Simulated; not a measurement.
**AgB2Au: what a guessed cell relaxes into**

The task: take a trial cell of AgB2Au to zero force and stress.

Method: DFT PBE, scalar-relativistic, plane waves, PAW.

**1. Starting point**

Symmetry: P4/mmm, No. 123, tetragonal system. Conventional cell: a = 2.704 Å, b = 2.704 Å, c = 7.492 Å, α = 90.00°, β = 90.00°, γ = 90.00°. Ag (site symmetry 4/mmm) is surrounded by 4 Ag at 2.70 Å and 8 B at 2.71 Å. B (site symmetry 4mm) has 4 Au at 2.65 Å and 4 B at 2.70 Å and 4 Ag at 2.71 Å as nearest neighbours. Around Au (site symmetry 4/mmm) lie 8 B at 2.65 Å and 4 Au at 2.70 Å.

As a file:

```
CELL_PARAMETERS angstrom
2.70448 0.00000 0.00000
0.00000 2.70448 0.00000
0.00000 0.00000 7.49224
ATOMIC_POSITIONS crystal
Ag 0.00000 0.00000 0.00000
B 0.50000 0.50000 0.74408
B 0.50000 0.50000 0.25592
Au 0.00000 0.00000 0.50000
```

Recipe of the guess: species swapped into a database cell of Fe2PtRh (P4/mmm, No. 123), with B on the Fe sites, Au on the Rh sites and Ag on the Pt sites. The dimensions are guesses.

**2. Probe: one point on a coarse mesh**

input.yaml

```yaml
crystal:
  lattice:
    - [2.70447814, 0.0, 0.0]
    - [0.0, 2.70447814, 0.0]
    - [0.0, 0.0, 7.49223656]
  atoms:
    - { symbol: Ag, position: [0.0, 0.0, 0.0] }
    - { symbol: B, position: [0.5, 0.5, 0.74408102] }
    - { symbol: B, position: [0.5, 0.5, 0.25591898] }
    - { symbol: Au, position: [0.0, 0.0, 0.5] }
basis:
  ecutwfc: 420
kpoints:
  mp_grid: { grid: [6, 6, 2] }
hamiltonian:
  xc: pbe
scf:
  occupations: { method: gaussian, width: 0.1 }
  lower_state_search: "off"
output:
  forces: true
  stress: true
  eigenvalues: true
```

On the command line:

```bash
dft run input.yaml --threads 1 --pin off --max-ram 2560MiB --backend cpu --events-out ev --progress --plain --runs-dir out
```

Log, shortened:

```text
Warning: RAYON_NUM_THREADS=1 ignored (pool sized by the plan → 1); use --threads N
[...]
Pseudopotentials: kind: paw
Pseudopotential: Ag, paw, valence charge 19, recommended cutoff 420 eV (normal), Ag.paw
Pseudopotential: B, paw, valence charge 3, recommended cutoff 420 eV (normal), B.paw
Pseudopotential: Au, paw, valence charge 19, recommended cutoff 420 eV (normal), Au.paw
Functional definition: PBE
[...]
Crystal: 4 atoms, lattice volume = 54.800 Å³
Basis set: ecut = 420 eV, 1077 PW (Γ), exchange–correlation on 40×40×108 points (8 copies of the dense FFT grid, shifted against one another)
Bands: 27, of which v1, the nominal top of the filled ones, is band 22 counted from 1 (21 counted from 0)
Symmetry: 16 space group operations
[...]
SCF converged after 7 iterations
Free energy (F): -21045.662727 eV
[...]
E sigma→0 (E₀):  -21045.657326 eV
Entropy (-TS):   -0.010803 eV (-2.701 meV/atom)
Fermi energy:    14.421972 eV
[...]
--- Forces (eV/Å), atoms counted from 1 ---
  atom   1  Ag     0.00000000     0.00000000     0.00000000
  atom   2  B      0.00000000     0.00000000    -0.14514665
  atom   3  B      0.00000000     0.00000000     0.14514665
  atom   4  Au    -0.00000000     0.00000000     0.00000000
[...]
--- Stress (GPa, compression-positive) ---
       -1.959873       0.000000       0.000000
        0.000000      -1.959873       0.000000
        0.000000       0.000000     -14.800638
  P = ⅓ Tr σ = -6.2401 GPa (-62.401 kbar)
--- Band table (eV; the first three rows and the last of 20) ---
[... band rows left out ...]
[...]
```

It took 1.9 s on 1 thread of Arm Neoverse V1, shared host; peak memory 0.32 GiB.

The probe gives pressure -6.2 GPa, largest force 0.15 eV/Å, gap on this mesh none (metal). A cheap, loose relaxation comes first.

**3. A loose first relaxation**

input.yaml: that of step 2 with these lines changed.

```diff
@@ -23 +23,6 @@
   eigenvalues: true
+relax:
+  adjacent_minimum: "off"
+  f_tol: 0.04
+  max_steps: 70
+  cell: { stress_tol: 0.4 }
```

On the command line:

```bash
dft run input.yaml --threads 1 --pin off --max-ram 2560MiB --backend cpu --events-out ev --progress --plain --runs-dir out
```

Log:

```text
Warning: RAYON_NUM_THREADS=1 ignored (pool sized by the plan → 1); use --threads N
Engine: dft, aarch64-unknown-linux-gnu
Pseudopotentials: kind: paw
Pseudopotential: Ag, paw, valence charge 19, recommended cutoff 420 eV (normal), Ag.paw
Pseudopotential: B, paw, valence charge 3, recommended cutoff 420 eV (normal), B.paw
Pseudopotential: Au, paw, valence charge 19, recommended cutoff 420 eV (normal), Au.paw
Functional definition: PBE
  parameter kappa = 0.804
  parameter beta = 0.06672455060314922
  exchange = pbe_x(kappa = kappa, mu = beta*pi^2/3)
  correlation = pbe_c(beta = beta)
Crystal: 4 atoms, lattice volume = 54.800 Å³
Basis set: ecut = 420 eV, 1077 PW (Γ), exchange–correlation on 40×40×108 points (8 copies of the dense FFT grid, shifted against one another)
Bands: 27, of which v1, the nominal top of the filled ones, is band 22 counted from 1 (21 counted from 0)
Symmetry: 16 space group operations
Space group: P4/mmm (ITA 123), of the structure as read, at distance tolerance 3.8e-5 Å
k-points: 20 of 72
Non-local potential: Ag, projectors of the file, l = 0: 3, l = 1: 2, l = 2: 2, l = 3: 1
Non-local potential: B, projectors of the file, l = 0: 2, l = 1: 2, l = 2: 1
Non-local potential: Au, projectors of the file, l = 0: 3, l = 1: 2, l = 2: 2, l = 3: 1
PAW form: soft (Blöchl's): semilocal exchange-correlation on the pseudo side does not see the compensation charge
PAW one-centre angular grid: Ag, 590 points (default); XC on 64 Gauss nodes
PAW one-centre angular grid: B, 110 points (default); XC on 64 Gauss nodes
PAW one-centre angular grid: Au, 590 points (default); XC on 64 Gauss nodes
Initial density: superposition of atomic densities (neutral atoms: chi_scale 0, normalization atom), corrected by the library's trained network
Initial wavefunctions: pseudopotential atomic-orbital guess
Functional: x = pbe(κ = 0.804, μ = 0.2195149727645171), c = pbe(β = 0.06672455060314922)
SCF iter   1: F=—  HF=-21045.668958 eV  |F-HF|=—  |Δ(HF+E_count)|=         —  Δρ=6.06e-3  dr2=4.01e-2  ethr=1.77e-3  ⟨swp⟩=4.7  Hψ=1896  notcnv=0
preconditioner: auto → Kerker (q_TF=auto, 2.630 Å⁻¹)  [metal: Δε(μ)=0.078 eV  Ē_g=7.895 eV  σ=0.100 eV  W_gap=0.37  n_scr=18 (ndim 8)  ℏωp=26.5 eV  f_vac=0.000  D(μ)=1.98/eV (n_scr^D=18)]
SCF iter   2: F=—  HF=-21045.665186 eV  |F-HF|=—  |Δ(HF+E_count)|=   3.77e-3  Δρ=3.06e-3  dr2=1.34e-2  ethr=9.11e-5  ⟨swp⟩=1.0  Hψ=700  notcnv=0
SCF iter   3: F=—  HF=-21045.663225 eV  |F-HF|=—  |Δ(HF+E_count)|=   1.96e-3  Δρ=9.29e-4  dr2=3.12e-3  ethr=3.05e-5  ⟨swp⟩=1.9  Hψ=556  notcnv=0
SCF iter   4: F=—  HF=-21045.662760 eV  |F-HF|=—  |Δ(HF+E_count)|=   4.64e-4  Δρ=4.36e-4  dr2=2.16e-4  ethr=7.10e-6  ⟨swp⟩=1.9  Hψ=599  notcnv=0
SCF iter   5: F=—  HF=-21045.662727 eV  |F-HF|=—  |Δ(HF+E_count)|=   3.40e-5  Δρ=1.64e-4  dr2=5.05e-5  ethr=4.90e-7  ⟨swp⟩=2.2  Hψ=804  notcnv=0
SCF iter   6: F=—  HF=-21045.662727 eV  |F-HF|=—  |Δ(HF+E_count)|=   9.95e-7  Δρ=3.88e-5  dr2=9.31e-7  ethr=1.15e-7  ⟨swp⟩=1.9  Hψ=564  notcnv=0
SCF iter   7: F=-21045.662727 eV  HF=-21045.662727 eV  |F-HF|=1.05e-8  |Δ(HF+E_count)|=   6.31e-8  Δρ=7.92e-6  dr2=3.17e-8  ethr=2.27e-10  ⟨swp⟩=5.7  Hψ=2284  notcnv=0
SCF 1 converged in 7 iterations: F = -21045.662727 eV  dr2 = 3.17e-8
relax step   1: F+E_penalty+E_count = -21045.66272742 eV  Δ(F+E_penalty+E_count) = +0.000e0 eV  max|allowed force component| = 1.451e-1 eV/Å  Δτ_max = 0.0000 Å  P = -6.240 GPa  Ω = 54.800 Å³  (7 SCF iters, dr2 threshold 1.00e-7 eV, accepted)
Crystal: 4 atoms, lattice volume = 52.033 Å³
Basis set: ecut = 420 eV, 1035 PW (Γ), exchange–correlation on 40×40×108 points (8 copies of the dense FFT grid, shifted against one another)
Initial density: handed on by an earlier stage of this run
Initial wavefunctions: those handed on with the density
iter 1 solved again at ethr=7.21e-4 eV; its pass at ethr=3.10e-3 eV (dr2=3.17e-1 eV) is discarded
SCF iter   1: F=—  HF=-21045.920880 eV  |F-HF|=—  |Δ(HF+E_count)|=         —  Δρ=1.36e-2  dr2=3.16e-1  ethr=7.21e-4  ⟨swp⟩=1.0  Hψ=2567  notcnv=0
preconditioner: auto → Kerker (q_TF=auto, 2.653 Å⁻¹)  [metal: Δε(μ)=0.072 eV  Ē_g=8.052 eV  σ=0.100 eV  W_gap=0.38  n_scr=18 (ndim 8)  ℏωp=27.2 eV  f_vac=0.000  D(μ)=2.21/eV (n_scr^D=18)]
SCF iter   2: F=—  HF=-21045.879911 eV  |F-HF|=—  |Δ(HF+E_count)|=   4.10e-2  Δρ=4.86e-3  dr2=5.50e-2  ethr=7.19e-4  ⟨swp⟩=2.0  Hψ=626  notcnv=0
SCF iter   3: F=—  HF=-21045.872674 eV  |F-HF|=—  |Δ(HF+E_count)|=   7.24e-3  Δρ=2.20e-3  dr2=1.08e-2  ethr=1.25e-4  ⟨swp⟩=1.1  Hψ=669  notcnv=0
SCF iter   4: F=—  HF=-21045.870876 eV  |F-HF|=—  |Δ(HF+E_count)|=   1.80e-3  Δρ=6.27e-4  dr2=5.86e-4  ethr=2.46e-5  ⟨swp⟩=1.8  Hψ=580  notcnv=0
SCF iter   5: F=—  HF=-21045.870786 eV  |F-HF|=—  |Δ(HF+E_count)|=   8.93e-5  Δρ=3.02e-4  dr2=1.01e-4  ethr=1.33e-6  ⟨swp⟩=2.1  Hψ=796  notcnv=0
SCF iter   6: F=—  HF=-21045.870805 eV  |F-HF|=—  |Δ(HF+E_count)|=   1.89e-5  Δρ=9.04e-5  dr2=3.61e-6  ethr=2.30e-7  ⟨swp⟩=2.0  Hψ=701  notcnv=0
SCF iter   7: F=-21045.870805 eV  HF=-21045.870805 eV  |F-HF|=9.53e-8  |Δ(HF+E_count)|=   4.63e-7  Δρ=1.79e-5  dr2=2.21e-7  ethr=9.09e-10  ⟨swp⟩=7.3  Hψ=2238  notcnv=0
SCF 2 converged in 7 iterations: F = -21045.870805 eV  dr2 = 2.21e-7
relax step   2: F+E_penalty+E_count = -21045.87080451 eV  Δ(F+E_penalty+E_count) = -2.081e-1 eV  max|allowed force component| = 1.117e-1 eV/Å  Δτ_max = 0.0126 Å  P = -1.137 GPa  Ω = 52.033 Å³  energy of the carried Pulay correction = +2.000e-3 eV  (7 SCF iters, dr2 threshold 4.00e-7 eV, accepted)
Crystal: 4 atoms, lattice volume = 51.010 Å³
Basis set: ecut = 420 eV, 1003 PW (Γ), exchange–correlation on 40×40×108 points (8 copies of the dense FFT grid, shifted against one another)
iter 1 solved again at ethr=1.47e-4 eV; its pass at ethr=3.10e-3 eV (dr2=6.47e-2 eV) is discarded
SCF iter   1: F=—  HF=-21046.075173 eV  |F-HF|=—  |Δ(HF+E_count)|=         —  Δρ=8.94e-3  dr2=6.33e-2  ethr=1.47e-4  ⟨swp⟩=1.0  Hψ=2603  notcnv=0
preconditioner: auto → Kerker (q_TF=auto, 2.662 Å⁻¹)  [metal: Δε(μ)=0.113 eV  Ē_g=8.194 eV  σ=0.100 eV  W_gap=0.48  n_scr=16 (ndim 8)  ℏωp=27.5 eV  f_vac=0.000  D(μ)=2.05/eV (n_scr^D=16)]
SCF iter   2: F=—  HF=-21046.063432 eV  |F-HF|=—  |Δ(HF+E_count)|=   1.17e-2  Δρ=3.71e-3  dr2=9.04e-3  ethr=1.44e-4  ⟨swp⟩=1.6  Hψ=589  notcnv=0
SCF iter   3: F=—  HF=-21046.061676 eV  |F-HF|=—  |Δ(HF+E_count)|=   1.76e-3  Δρ=1.27e-3  dr2=9.37e-4  ethr=2.05e-5  ⟨swp⟩=2.0  Hψ=631  notcnv=0
SCF iter   4: F=—  HF=-21046.061535 eV  |F-HF|=—  |Δ(HF+E_count)|=   1.41e-4  Δρ=2.65e-4  dr2=8.12e-5  ethr=2.13e-6  ⟨swp⟩=2.5  Hψ=914  notcnv=0
SCF iter   5: F=—  HF=-21046.061551 eV  |F-HF|=—  |Δ(HF+E_count)|=   1.61e-5  Δρ=1.35e-4  dr2=1.26e-5  ethr=1.85e-7  ⟨swp⟩=2.5  Hψ=780  notcnv=0
SCF iter   6: F=—  HF=-21046.061549 eV  |F-HF|=—  |Δ(HF+E_count)|=   2.36e-6  Δρ=3.35e-5  dr2=2.15e-6  ethr=2.86e-8  ⟨swp⟩=2.2  Hψ=816  notcnv=0
SCF iter   7: F=-21046.061549 eV  HF=-21046.061549 eV  |F-HF|=2.79e-8  |Δ(HF+E_count)|=   3.09e-7  Δρ=9.05e-6  dr2=5.23e-8  ethr=9.09e-10  ⟨swp⟩=5.2  Hψ=2010  notcnv=0
SCF 3 converged in 7 iterations: F = -21046.061549 eV  dr2 = 5.23e-8
relax step   3: F+E_penalty+E_count = -21046.06154852 eV  Δ(F+E_penalty+E_count) = -1.907e-1 eV  max|allowed force component| = 9.696e-2 eV/Å  Δτ_max = 0.0179 Å  P = +0.949 GPa  Ω = 51.010 Å³  energy of the carried Pulay correction = +2.765e-3 eV  (7 SCF iters, dr2 threshold 4.00e-7 eV, accepted)
[... 12 lines left out ...]
relax step   4: F+E_penalty+E_count = -21046.22611669 eV  Δ(F+E_penalty+E_count) = -1.646e-1 eV  max|allowed force component| = 4.023e-4 eV/Å  Δτ_max = 0.0211 Å  P = +0.116 GPa  Ω = 50.830 Å³  energy of the carried Pulay correction = +2.902e-3 eV  (7 SCF iters, dr2 threshold 4.00e-7 eV, accepted)
[... 12 lines left out ...]
relax step   5: F+E_penalty+E_count = -21046.30018603 eV  Δ(F+E_penalty+E_count) = -7.407e-2 eV  max|allowed force component| = 7.502e-2 eV/Å  Δτ_max = 0.0001 Å  P = +1.188 GPa  Ω = 50.024 Å³  energy of the carried Pulay correction = +3.518e-3 eV  (6 SCF iters, dr2 threshold 4.00e-7 eV, accepted)
[... 12 lines left out ...]
relax step   6: F+E_penalty+E_count = -21046.30270913 eV  Δ(F+E_penalty+E_count) = -2.523e-3 eV  max|allowed force component| = 2.661e-2 eV/Å  Δτ_max = 0.0127 Å  P = -0.150 GPa  Ω = 50.481 Å³  energy of the carried Pulay correction = +3.167e-3 eV  (6 SCF iters, dr2 threshold 4.00e-7 eV, accepted)
[... 12 lines left out ...]
relax step   7: F+E_penalty+E_count = -21046.30316464 eV  Δ(F+E_penalty+E_count) = -4.555e-4 eV  max|allowed force component| = 1.192e-2 eV/Å  Δτ_max = 0.0067 Å  P = -0.140 GPa  Ω = 50.443 Å³  energy of the carried Pulay correction = +3.196e-3 eV  (6 SCF iters, dr2 threshold 4.00e-7 eV, accepted)
Basis set: ecut = 420 eV, 961 PW (Γ), exchange–correlation on 40×40×90 points (8 copies of the dense FFT grid, shifted against one another)
Initial wavefunctions: pseudopotential atomic-orbital guess (no wavefunctions were taken with the density)
iter 1 solved again at ethr=4.92e-8 eV; its pass at ethr=3.10e-3 eV (dr2=2.16e-5 eV) is discarded
SCF iter   1: F=—  HF=-21046.304322 eV  |F-HF|=—  |Δ(HF+E_count)|=         —  Δρ=9.90e-4  dr2=1.66e-5  ethr=4.92e-8  ⟨swp⟩=3.0  Hψ=3367  notcnv=0
preconditioner: auto → none  [insulator: Δε(μ)=0.116 eV  Ē_g=8.349 eV  σ=0.100 eV  W_gap=0.58  n_scr=16 (ndim 8)  ℏωp=27.7 eV  f_vac=0.000  D(μ)=1.42/eV (n_scr^D=8)  ε∞_Penn≈12.0]
SCF iter   2: F=—  HF=-21046.304971 eV  |F-HF|=—  |Δ(HF+E_count)|=   6.49e-4  Δρ=4.94e-4  dr2=3.99e-6  ethr=3.78e-8  ⟨swp⟩=1.1  Hψ=556  notcnv=0
SCF iter   3: F=—  HF=-21046.305190 eV  |F-HF|=—  |Δ(HF+E_count)|=   2.19e-4  Δρ=2.81e-5  dr2=1.78e-7  ethr=9.07e-9  ⟨swp⟩=2.0  Hψ=819  notcnv=0
SCF iter   4: F=—  HF=-21046.305191 eV  |F-HF|=—  |Δ(HF+E_count)|=   2.87e-7  Δρ=7.21e-6  dr2=8.28e-9  ethr=4.04e-10  ⟨swp⟩=2.0  Hψ=894  notcnv=0
iter 5 did not close the SCF: its close was put off for the readings that it lacked (scf_convergence_deferred on its scf_iter line)
SCF iter   5: F=-21046.305191 eV  HF=-21046.305191 eV  |F-HF|=1.06e-9  |Δ(HF+E_count)|=   2.66e-8  Δρ=1.59e-6  dr2=2.00e-9  ethr=1.88e-11  ⟨swp⟩=2.0  Hψ=809  notcnv=0
SCF iter   6: F=-21046.305191 eV  HF=-21046.305191 eV  |F-HF|=6.91e-11  |Δ(HF+E_count)|=  5.82e-11  Δρ=4.02e-7  dr2=1.79e-11  ethr=4.55e-12  ⟨swp⟩=2.1  Hψ=1780  notcnv=0
SCF 8 converged in 6 iterations: F = -21046.305191 eV  dr2 = 1.79e-11
relax step   8: F+E_penalty+E_count = -21046.30519056 eV  Δ(F+E_penalty+E_count) = -2.026e-3 eV  max|allowed force component| = 1.218e-2 eV/Å  Δτ_max = 0.0000 Å  P = -0.110 GPa  Ω = 50.443 Å³  stress off target by 2.24e-1 GPa  SCF on the basis re-selected at this cell (its energy is not comparable with the rows above)  (6 SCF iters)
basis re-selected at this cell: Δ(F+E_penalty+E_count) = -2.026e-3 eV, ΔP = +0.030 GPa vs the last step (what re-selecting the basis moved, of the pressure what is left beyond the Pulay correction that the steps carried, after the strain that the cell walked since its last selection, with what the two solves' SCF thresholds leave and, on support functions, any second-order correction that the steps lacked; it is no measure of the basis error at this ecutwfc). The dense FFT grid was sized anew with the basis: this SCF ran on 20×20×45 points, the steps before it on 20×20×54, so part of this shift can come from that change (see relax.cell in the input reference). This SCF's stress stands 2.24e-1 GPa from its target on what of the cell is left free (relax.cell.stress_tol is 4.00e-1 GPa) and its largest allowed force component is 1.22e-2 eV/Å (relax.f_tol is 4.00e-2 eV/Å): within both
SCF converged after 6 iterations
Free energy (F): -21046.305191 eV
Harris-Foulkes:  -21046.305191 eV  (|F-HF|=6.91e-11)
Internal energy: -21046.298080 eV  (E = F + TS)
E sigma→0 (E₀):  -21046.301636 eV
Entropy (-TS):   -0.007110 eV (-1.778 meV/atom)
Fermi energy:    16.396161 eV
--- Per-component energies (eV) ---
  E_band       = -513.456185
  E_kinetic    = 1209.371733
  E_local      = -4651.656230  (includes V_loc(G=0)·N_el)
  E_nonlocal   = 178.989454
  E_hartree    = 2052.510891
  E_xc         = -473.045539
  E_vxc        = -581.311787  (∫ρ·V_xc dr)
  E_paw        = -13762.969665  (= ΣΔE_a)
  E_vpaw       = -773.872845  (= ΣTr[D̂ρ^β])
  E_aug_tail   = 0.001736  (compensation charges beyond the density's cutoff)
  E_ewald      = -5599.500461
  E_smearing   = -0.007110  (= −TS)
  E_closure    = 0.000000  (closes the sum)
  Σ components = -21046.305191   (vs F -21046.305191, Δ=0.00e0)
--- Forces (eV/Å), atoms counted from 1 ---
  atom   1  Ag    -0.00000000    -0.00000000     0.00000000
  atom   2  B      0.00000000     0.00000000     0.01218103
  atom   3  B      0.00000000     0.00000000    -0.01218103
  atom   4  Au    -0.00000000    -0.00000000     0.00000000
  max |Σ_I F_I| component: 5.92e-31 eV/Å
--- Stress (GPa, compression-positive) ---
       -0.053407       0.000000       0.000000
        0.000000      -0.053407       0.000000
        0.000000       0.000000      -0.223921
  P = ⅓ Tr σ = -0.1102 GPa (-1.102 kbar)
--- Band table (eV; the first three rows and the last of 20) ---
  k-point 0: bands = ["-90.4127", "-76.3251", "-41.8209", "-41.7989", "-41.7989", "-39.8003", "-39.7470", "-39.7470", "4.1769", "7.9880", "8.0421", "9.2610", "9.8215", "10.1102", "11.0288", "11.0288", "12.1236", "12.1236", "12.2689", "12.4105", "13.5423", "17.3601", "18.3639", "18.3639", "21.3489", "21.3489", "23.2876"]
  k-point 1: bands = ["-90.4127", "-76.3251", "-41.8205", "-41.7989", "-41.7989", "-39.8008", "-39.7470", "-39.7470", "4.6367", "6.1227", "9.2808", "9.4834", "10.0846", "10.1026", "11.4330", "11.4330", "11.6032", "11.6032", "12.2805", "12.3985", "14.7413", "14.9351", "19.3081", "19.3081", "20.1965", "20.1965", "24.5353"]
  k-point 2: bands = ["-90.4117", "-76.3236", "-41.8285", "-41.8182", "-41.7965", "-39.7983", "-39.7691", "-39.7453", "4.7062", "7.8331", "8.5533", "9.5148", "9.9600", "10.3593", "11.1573", "11.2901", "11.6549", "11.8884", "12.1083", "12.1562", "13.5560", "16.6776", "18.1730", "19.0933", "19.7117", "21.1048", "23.5823"]
  k-point 19: bands = ["-90.4046", "-76.3134", "-41.9051", "-41.9051", "-41.7995", "-39.8264", "-39.8264", "-39.7850", "7.3377", "8.7496", "9.2942", "9.2942", "9.9710", "9.9710", "11.4827", "11.6153", "12.9621", "13.5160", "14.5931", "14.8879", "14.8879", "15.2091", "16.2121", "16.2121", "18.7954", "19.4186", "19.9167"]
--- Relaxed structure (7 steps of the walk, 7 accepted, 1 SCFs on fresh bases) ---
  F+E_penalty+E_count = -21046.30519056 eV   max|allowed force component| = 1.218e-2 eV/Å   (the final SCF, on the basis selected at the relaxed cell)
  cell:  # Å, volume = 50.4433 Å³
    - [2.8834865267291145, -2.9997095934275552e-33, 0.0]
    - [-2.9997095934275552e-33, 2.8834865267291145, 0.0]
    - [0.0, 0.0, 6.066910272060637]
  atoms:
    - { symbol: Ag, position: [1.992249753007446e-34, -5.716482404999112e-35, 1.1576806618989128e-19] }
    - { symbol: B, position: [0.5, 0.5, 0.7397815635549774] }
    - { symbol: B, position: [0.5, 0.5, 0.26021843644502257] }
    - { symbol: Au, position: [1.2683010688706971e-34, 3.032100156422887e-35, 0.4999999999999999] }
```

Run time: 16 s. Hardware: 1 thread of Arm Neoverse V1, shared host; peak memory 0.34 GiB.

The steps of the relaxation:

```
step  E - E(step 1) (eV/cell)  largest force component (eV/Å)  pressure (GPa)  volume (Å³)
   1                   0.0000                          0.1451           -6.24        54.80
   2                  -0.2081                          0.1117           -1.14        52.03
   3                  -0.3988                          0.0970            0.95        51.01
   4                  -0.5634                          0.0004            0.12        50.83
   5                  -0.6375                          0.0750            1.19        50.02
   6                  -0.6400                          0.0266           -0.15        50.48
   7                  -0.6404                          0.0119           -0.14        50.44
   8                  -0.6425                          0.0122           -0.11        50.44
```

Step 1 is the start. Step 8 repeats the geometry before it on a plane-wave basis chosen anew for that cell, so its energy need not be comparable with the rows above.

|  | before | after | change |
| --- | --- | --- | --- |
| a (Å) | 2.704 | 2.883 | +6.6 % |
| b (Å) | 2.704 | 2.883 | +6.6 % |
| c (Å) | 7.492 | 6.067 | -19.0 % |
| volume (Å³/atom) | 13.70 | 12.61 | -7.9 % |
| shortest distance (Å) | 2.646 | 2.505 | -5.3 % |
| space group (0.01 Å) | P4/mmm | P4/mmm | same |

The run keeps the 16 symmetry operations of the start, so it could not have lowered the symmetry.

**4. Another rough relaxation**

The end of the coarse run is made exact in the group found at a tolerance of 0.06 Å and reduced to its primitive cell.

input.yaml

```yaml
crystal:
  lattice:
    - [2.8834865267, 0.0, 0.0]
    - [0.0, 2.8834865267, 0.0]
    - [0.0, 0.0, 6.0669102721]
  atoms:
    - { symbol: Ag, position: [0.0, 0.0, 0.0] }
    - { symbol: B, position: [0.5, 0.5, 0.7397815636] }
    - { symbol: B, position: [0.5, 0.5, 0.2602184364] }
    - { symbol: Au, position: [0.0, 0.0, 0.5] }
basis:
  ecutwfc: 420
kpoints:
  mp_grid: { grid: [6, 6, 4] }
hamiltonian:
  xc: pbe
scf:
  occupations: { method: gaussian, width: 0.1 }
  lower_state_search: "off"
output:
  forces: true
  stress: true
  eigenvalues: true
relax:
  adjacent_minimum: "off"
  f_tol: 0.04
  max_steps: 70
  cell: { stress_tol: 0.4 }
```

On the command line:

```bash
dft run input.yaml --threads 1 --pin off --max-ram 2560MiB --backend cpu --events-out ev --progress --plain --runs-dir out
```

Log, shortened:

```text
[...]
relax step   5: F+E_penalty+E_count = -21046.35610787 eV  Δ(F+E_penalty+E_count) = -7.273e-4 eV  max|allowed force component| = 6.882e-3 eV/Å  Δτ_max = 0.0000 Å  P = +0.207 GPa  Ω = 50.511 Å³  stress off target by 2.70e-1 GPa  SCF on the basis re-selected at this cell (its energy is not [...]
SCF converged after 4 iterations
Free energy (F): -21046.356108 eV
[...]
E sigma→0 (E₀):  -21046.350106 eV
[...]
    - [2.970649942245484, -1.3526946735738765e-33, 0.0]
    - [-1.5029940817487519e-34, 2.970649942245484, 0.0]
    - [0.0, 0.0, 5.723765381701765]
  atoms:
    - { symbol: Ag, position: [-8.870773917978569e-36, 1.0044846936534556e-35, 0.0] }
    - { symbol: B, position: [0.49999999999999994, 0.49999999999999994, 0.7155114617226657] }
    - { symbol: B, position: [0.49999999999999994, 0.49999999999999994, 0.28448853827733417] }
    - { symbol: Au, position: [4.696292074223948e-36, -1.030575205176922e-35, 0.5] }
```

Wall time 12 s (1 thread of Arm Neoverse V1, shared host); peak memory 0.35 GiB.

(Continued in part 2 of 3.)
